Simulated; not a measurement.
# NbCr2: a trial structure relaxed, part 3 of 3

Aim: relax NbCr2 from this start, structure listed in a database for this formula (P6_3/mmc, No. 194), and see where it ends.

DFT PBE, scalar-relativistic, plane waves, PAW.

## Step 4: Variant: ecutwfc 500 eV, occupations.width 0.05, accuracy high

File input.yaml:

```yaml
crystal:
  lattice:
    - [4.9011966956, 0.0, 0.0]
    - [-2.4505983478, 4.2445608474, 0.0]
    - [0.0, 0.0, 8.0684871723]
  atoms:
    - { symbol: Nb, position: [0.6666666667, 0.3333333333, 0.9404884425] }
    - { symbol: Nb, position: [0.3333333333, 0.6666666667, 0.0595115575] }
    - { symbol: Nb, position: [0.3333333333, 0.6666666667, 0.4404884425] }
    - { symbol: Nb, position: [0.6666666667, 0.3333333333, 0.5595115575] }
    - { symbol: Cr, position: [0.0, 0.0, 0.0] }
    - { symbol: Cr, position: [0.0, 0.0, 0.5] }
    - { symbol: Cr, position: [0.1696256178, 0.3392512356, 0.75] }
    - { symbol: Cr, position: [0.6607487644, 0.8303743822, 0.75] }
    - { symbol: Cr, position: [0.1696256178, 0.8303743822, 0.75] }
    - { symbol: Cr, position: [0.8303743822, 0.6607487644, 0.25] }
    - { symbol: Cr, position: [0.3392512356, 0.1696256178, 0.25] }
    - { symbol: Cr, position: [0.8303743822, 0.1696256178, 0.25] }
basis:
  ecutwfc: "500 eV"
kpoints:
  mp_grid: { grid: [12, 12, 6] }
hamiltonian:
  xc: pbe
scf:
  occupations: { method: gaussian, width: 0.05 }
output:
  forces: true
  eigenvalues: true
  stress: true
accuracy: high
```

Started as:

```sh
$ dft run input.yaml --threads 1 --pin off --max-ram 2560MiB --backend cpu --events-out ev --progress --plain --runs-dir out
```

Standard output (excerpt; [...] marks lines left out):

```text
Warning: RAYON_NUM_THREADS=1 ignored (pool sized by the plan → 1); use --threads N
[...]
Pseudopotentials: kind: paw
Pseudopotential: Nb, paw, valence charge 13, recommended cutoff 420 eV (normal), Nb.paw
Pseudopotential: Cr, paw, valence charge 14, recommended cutoff 420 eV (normal), Cr.paw
Functional definition: PBE
[...]
Crystal: 12 atoms, lattice volume = 167.852 Å³
[...]
  atom   5  Cr    -0.00000000    -0.00000000    -0.00000000
  atom   6  Cr    -0.00000000    -0.00000000     0.00000000
  atom   7  Cr     0.00000000     0.01766864     0.00000000
  atom   8  Cr    -0.01530149    -0.00883432     0.00000000
[...]
--- Stress (GPa, compression-positive) ---
       -0.052640       0.000000       0.000000
       -0.000000      -0.052640      -0.000000
        0.000000      -0.000000       0.035604
  P = ⅓ Tr σ = -0.0232 GPa (-0.232 kbar)
--- Band table (eV; the first three rows and the last of 76) ---
[...]
```

Wall time 36 s (1 thread of AMD EPYC 9R45 (Zen 5), shared host); peak memory 1.3 GiB.

| run | ending | energy change | pressure (GPa) | gap (eV) | force (eV/Å) | cycles | time |
| --- | --- | --- | --- | --- | --- | --- | --- |
| step 3 | converged | 0 | 0.0 | 0.00 | 0.01 | - | 2.3 min |
| variant | converged | -1.4 meV/atom (σ→0) | 0.0 | 0.00 | 0.02 | 10 | 36 s |

Changing the cutoff, smearing and accuracy level moves the energy by -1.4 meV/atom (σ→0 values). More than one kind of setting changed, and this run alone doesn't tell their shares apart.

## Step 5: Results

This closing draws on all 3 parts. Changes of volume or cell count from the first structure of part 1.

Formation energies count from the elements, computed with the same settings in runs not shown here.

| quantity | value |
| --- | --- |
| cell | a = 4.901 Å, b = 4.901 Å, c = 8.068 Å, α = 90.00°, β = 90.00°, γ = 120.00° |
| space group | P6_3/mmc (No. 194) |
| volume | 13.99 Å³/atom |
| gap on the mesh | none (metal) |
| formation energy from the elements | -0.018 eV/atom |

What this shows: The space group stayed P6_3/mmc, and from the first guess the volume went from 13.87 to 13.99 Å³/atom. With -0.02 eV/atom it lies under the elements, which doesn't yet make it stable against other compounds of them. A spin-polarised run here lost its starting moments, which speaks against magnetism, though one start doesn't rule it out.
